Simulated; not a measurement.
**NbRh3: stress in a strained cell**

NbRh3 is deformed so: equal xx and yy strain of +2 %. What stress and forces result, by LAPW, PAW and all-electron datasets made for the crystal?

Method: DFT LDA, scalar-relativistic.

### Step 1. The system as given

The structure is cubic, space group Pm-3m (No. 221). Conventional cell: a = 3.857 Å, b = 3.857 Å, c = 3.857 Å, α = 90.00°, β = 90.00°, γ = 90.00°. Around Nb (site symmetry m-3m) lie 12 Rh at 2.73 Å. Rh (site symmetry 4/mmm) is surrounded by 4 Nb at 2.73 Å and 8 Rh at 2.73 Å.

Structure file:

```cif
data_structure
_symmetry_space_group_name_H-M 'Pm-3m'
_symmetry_Int_Tables_number 221
_cell_length_a 3.8570
_cell_length_b 3.8570
_cell_length_c 3.8570
_cell_angle_alpha 90.000
_cell_angle_beta 90.000
_cell_angle_gamma 90.000
_cell_volume 57.38
loop_
_atom_site_label
_atom_site_type_symbol
_atom_site_symmetry_multiplicity
_atom_site_Wyckoff_symbol
_atom_site_fract_x
_atom_site_fract_y
_atom_site_fract_z
_atom_site_occupancy
Nb1 Nb 1 a 0.00000 0.00000 0.00000 1
Rh1 Rh 3 c 0.00000 0.50000 0.50000 1
```

The file gives the conventional cell by its symmetry; the runs use the cell typed in the input.

Atoms are numbered in the order of the input: Nb1, Rh2, Rh3, Rh4.

### Step 2. The deformed structure

Space group Pm-3m before, P4/mmm after.

### Step 3. All-electron LAPW

input.yaml reads:

```yaml
crystal:
  lattice:
    - [3.93414, 0.0, 0.0]
    - [0.0, 3.93414, 0.0]
    - [0.0, 0.0, 3.857]
  atoms:
    - { symbol: Nb, position: [0.0, 0.0, 0.0] }
    - { symbol: Rh, position: [0.0, 0.5, 0.5] }
    - { symbol: Rh, position: [0.5, 0.0, 0.5] }
    - { symbol: Rh, position: [0.5, 0.5, 0.0] }
kpoints:
  mp_grid: { grid: [9, 9, 9] }
  band_path:
    path:
      - [0.0, 0.0, 0.0]
      - [0.0, 0.5, 0.0]
      - [0.5, 0.5, 0.0]
      - [0.0, 0.0, 0.0]
      - [0.0, 0.0, 0.5]
      - [0.0, 0.5, 0.5]
      - [0.5, 0.5, 0.5]
      - [0.0, 0.0, 0.5]
      - [0.0, 0.5, 0.0]
    npoints: 5
scf:
  occupations: { method: fermi_dirac, width: 0.05 }
hamiltonian:
  xc: lda
  pseudopotentials: { kind: all_electron, lapw: { basis_error: 0.0005 } }
output:
  forces: true
  stress: true
  eigenvalues: true
```

The run is started by

```
dft run input.yaml --threads 1 --pin off --max-ram 4096MiB --backend cpu --events-out ev --progress --plain --runs-dir out
```

Standard output, cut to the lines that bear on the results:

```text
LAPW: plane waves up to 8.594 Å⁻¹, error target 5.0e-4 eV per atom; small_component_spin mean_spin; Nb in spheres of 1.377 Å, 29 of its electrons in bands, Dirac shells []; Rh in spheres of 1.377 Å, 27 of its electrons in bands, Dirac shells []
[...]
Pseudopotentials: kind: all_electron
Pseudopotential: Nb, LAPW, valence charge 29, Koelling and Harmon's equation, gaussian nucleus
Pseudopotential: Rh, LAPW, valence charge 27, Koelling and Harmon's equation, gaussian nucleus
Functional definition: SPW92
[...]
Crystal: 4 atoms, lattice volume = 59.697 Å³
Basis set: ecut = 281.39474891412357 eV, 619 PW (Γ), exchange–correlation at level 2
Bands: 66, of which v1, the nominal top of the filled ones, is band 55 counted from 1 (54 counted from 0)
Symmetry: 16 space group operations
Space group: P4/mmm (ITA 123), of the structure as read, at distance tolerance 3.9e-5 Å
k-points: 75 of 729
[...]
SCF iter   1: F=—  HF=-494030.255614 eV  |F-HF|=—  |Δ(HF+E_count)|=         —  Δρ=4.63e-2  dr2=1.46e0  ethr=1.33e-3  ⟨swp⟩=2.0  Hψ=30978  notcnv=0
[...]
the basis was enlarged: its passes take 1.2 MiB over the memory plan, 1 of 1 planned eigensolver slots
[...]
SCF iter  13: F=-494027.748712 eV  HF=-494027.748712 eV  |F-HF|=3.42e-8  |Δ(HF+E_count)|=   7.60e-8  Δρ=3.98e-6  dr2=2.10e-8  ethr=2.17e-10  ⟨swp⟩=2.0  Hψ=14587  notcnv=0
[...]
NSCF: frozen V_eff on 41 k-points
SCF converged after 13 iterations
Free energy (F): -494027.748712 eV
[...]
E sigma→0 (E₀):  -494027.739007 eV
Entropy (-TS):   -0.019410 eV (-4.853 meV/atom)
Fermi energy:    22.684775 eV
[...]
--- Forces (eV/Å), atoms counted from 1 ---
  atom   1  Nb    -0.00000000     0.00000000     0.00000000
  atom   2  Rh     0.00000000    -0.00000000     0.00000000
  atom   3  Rh    -0.00000000    -0.00000000     0.00000000
  atom   4  Rh     0.00000000     0.00000000     0.00000000
[...]
--- Stress (GPa, compression-positive) ---
      -18.788059       0.000000       0.000000
        0.000000     -18.788059       0.000000
        0.000000       0.000000     -14.466177
  P = ⅓ Tr σ = -17.3474 GPa (-173.474 kbar)
--- Band table (eV; the first three rows and the last of 75) ---
[...]
```

It took 3.3 min on 1 thread of Arm Neoverse V1, shared host; peak memory 0.95 GiB.

Read from it: pressure -17.35 GPa; no gap.

### Step 4. PAW with frozen cores

input.yaml reads:

```yaml
crystal:
  lattice:
    - [3.93414, 0.0, 0.0]
    - [0.0, 3.93414, 0.0]
    - [0.0, 0.0, 3.857]
  atoms:
    - { symbol: Nb, position: [0.0, 0.0, 0.0] }
    - { symbol: Rh, position: [0.0, 0.5, 0.5] }
    - { symbol: Rh, position: [0.5, 0.0, 0.5] }
    - { symbol: Rh, position: [0.5, 0.5, 0.0] }
kpoints:
  mp_grid: { grid: [9, 9, 9] }
scf:
  occupations: { method: fermi_dirac, width: 0.05 }
hamiltonian:
  xc: lda
  pseudopotentials: { kind: paw }
output:
  forces: true
  stress: true
  eigenvalues: true
  efg: { contact_densities: true }
```

The run is started by

```
dft run input.yaml --threads 1 --pin off --max-ram 4096MiB --backend cpu --events-out ev --progress --plain --runs-dir out
```

Standard output, cut to the lines that bear on the results:

```text
Nb, Rh: output.efg is read without spin–orbit coupling, which moves field gradients at and beside such atoms by some per cent and up to a factor of two; PAW files take it under magnetization.noncollinear and magnetization.spin_orbit
[...]
Pseudopotentials: kind: paw
Pseudopotential: Nb, paw, valence charge 13, recommended cutoff 420 eV (normal)
Pseudopotential: Rh, paw, valence charge 17, recommended cutoff 420 eV (normal)
[... 1 set-up line as earlier in the session ...]
[...]
Crystal: 4 atoms, lattice volume = 59.697 Å³
Basis set: ecut = 420 eV, 1189 PW (Γ)
Bands: 39, of which v1, the nominal top of the filled ones, is band 32 counted from 1 (31 counted from 0)
[... 2 set-up lines as earlier in the session ...]
k-points: 75 of 729
[...]
--- Stress (GPa, compression-positive) ---
      -18.816516       0.000000       0.000000
        0.000000     -18.816516       0.000000
        0.000000       0.000000     -14.499657
  P = ⅓ Tr σ = -17.3776 GPa (-173.776 kbar)
--- PAW observables at the nuclei: V_zz in 10²¹ V/m², potentials from the cell's mean, atoms counted from 1 ---
  atom   1  Nb V_zz =    -0.100174   η = 0.0000   by run symmetry: allowed
            electrostatic potential = -6146.875450 V   contact ρ = 538594.514671 e/Å³
  atom   2  Rh V_zz =    -2.156423   η = 0.4950   by run symmetry: allowed
            electrostatic potential = -7028.370315 V   contact ρ = 786620.259921 e/Å³
  atom   3  Rh V_zz =    -2.156423   η = 0.4950   by run symmetry: allowed
            electrostatic potential = -7028.370315 V   contact ρ = 786620.259921 e/Å³
  atom   4  Rh V_zz =    -2.265344   η = 0.0000   by run symmetry: allowed
            electrostatic potential = -7028.414996 V   contact ρ = 786619.487326 e/Å³
--- Band table (eV; the first three rows and the last of 75) ---
[...]
```

Run time: 11 s. Hardware: 1 thread of Arm Neoverse V1, shared host; peak memory 0.45 GiB.

This run gives: pressure -17.38 GPa; no gap; Vzz Nb1 -0.10 (η = 0.00), Rh2 -2.16 (η = 0.50), Rh4 -2.27 (η = 0.00) (10²¹ V/m²).

### Step 5. Datasets made for this crystal

Changes to input.yaml since step 4:

```diff
@@ -16,3 +16,3 @@
   xc: lda
-  pseudopotentials: { kind: paw }
+  pseudopotentials: { kind: all_electron, datasets: crystal }
 output:
```

The run is started by

```
dft run input.yaml --threads 1 --pin off --max-ram 4096MiB --backend cpu --events-out ev --progress --plain --runs-dir out
```

Standard output, cut to the lines that bear on the results:

```text
[...]
band count auto-derived: 29 (N_el = 40.0; filled up to band 20; 24 by the electrons, moments and atoms)
Nb, Rh: output.efg is read without spin–orbit coupling, which moves field gradients at and beside such atoms by some per cent and up to a factor of two; PAW files take it under magnetization.noncollinear and magnetization.spin_orbit
[...]
[... 1 set-up line as earlier in the session ...]
Pseudopotential: Nb, paw, valence charge 13, recommended cutoff 280 eV (normal), Koelling and Harmon's equation, gaussian nucleus
Pseudopotential: Rh, paw, valence charge 17, recommended cutoff 280 eV (normal), Koelling and Harmon's equation, gaussian nucleus
[... 1 set-up line as earlier in the session ...]
[...]
Crystal: 4 atoms, lattice volume = 59.697 Å³
Basis set: ecut = 280 eV, 619 PW (Γ)
Bands: 29, of which v1, the nominal top of the filled ones, is band 20 counted from 1 (19 counted from 0)
[...]
        0.000000     -18.788364       0.000000
        0.000000       0.000000     -14.466568
  P = ⅓ Tr σ = -17.3478 GPa (-173.478 kbar)
  It holds what live shells' own plane waves past their cutoff add
--- PAW observables at the nuclei: V_zz in 10²¹ V/m², potentials from the cell's mean, atoms counted from 1 ---
  atom   1  Nb V_zz =    -0.100003   η = 0.0000   by run symmetry: allowed
            electrostatic potential = -6142.865619 V   contact ρ = 538643.498659 e/Å³
  atom   2  Rh V_zz =    -2.160252   η = 0.5020   by run symmetry: allowed
            electrostatic potential = -7024.270322 V   contact ρ = 786632.394760 e/Å³
  atom   3  Rh V_zz =    -2.160252   η = 0.5020   by run symmetry: allowed
            electrostatic potential = -7024.270322 V   contact ρ = 786632.394744 e/Å³
  atom   4  Rh V_zz =    -2.268751   η = 0.0000   by run symmetry: allowed
            electrostatic potential = -7024.314729 V   contact ρ = 786631.622445 e/Å³
--- Band table (eV; the first three rows and the last of 75) ---
[... band rows left out ...]
[...]
```

Run time: 72 s. Hardware: 1 thread of Arm Neoverse V1, shared host; peak memory 1.3 GiB.

In short: pressure -17.35 GPa; no gap; Vzz Nb1 -0.10 (η = 0.00), Rh2 -2.16 (η = 0.50), Rh4 -2.27 (η = 0.00) (10²¹ V/m²).

### Step 6. Stress and forces compared

Stress (GPa, compression positive):

```
          method      xx      yy      zz    yz    xz    xy
            LAPW  -18.79  -18.79  -14.47  0.00  0.00  0.00
             PAW  -18.82  -18.82  -14.50  0.00  0.00  0.00
crystal datasets  -18.79  -18.79  -14.47  0.00  0.00  0.00
```

| method | pressure (GPa) | Vzz Nb1 (10²¹ V/m²) | Vzz Rh2 (10²¹ V/m²) | Vzz Rh4 (10²¹ V/m²) | SCF cycles, by the record's count |
| --- | --- | --- | --- | --- | --- |
| LAPW | -17.35 | – | – | – | 13 |
| PAW | -17.38 | -0.10 | -2.16 | -2.27 | 6 |
| crystal datasets | -17.35 | -0.10 | -2.16 | -2.27 | 12 |

### Step 7. Summary of results

| quantity | value |
| --- | --- |
| pressure | LAPW -17.35, PAW -17.38, crystal datasets -17.35 GPa |
| largest shear or deviatoric stress (LAPW) | 2.88 GPa |

In words: The largest part of the stress beyond the pressure is 2.88 GPa in size, in the zz component; the atoms are carried along and not relaxed. No run of the undeformed cell stands beside it, so pressure and stress hold what the given cell had before the change, as far as its symmetry allows. PAW: stress within 0.04 GPa of LAPW. Crystal datasets: stress within 0.01 GPa of LAPW.
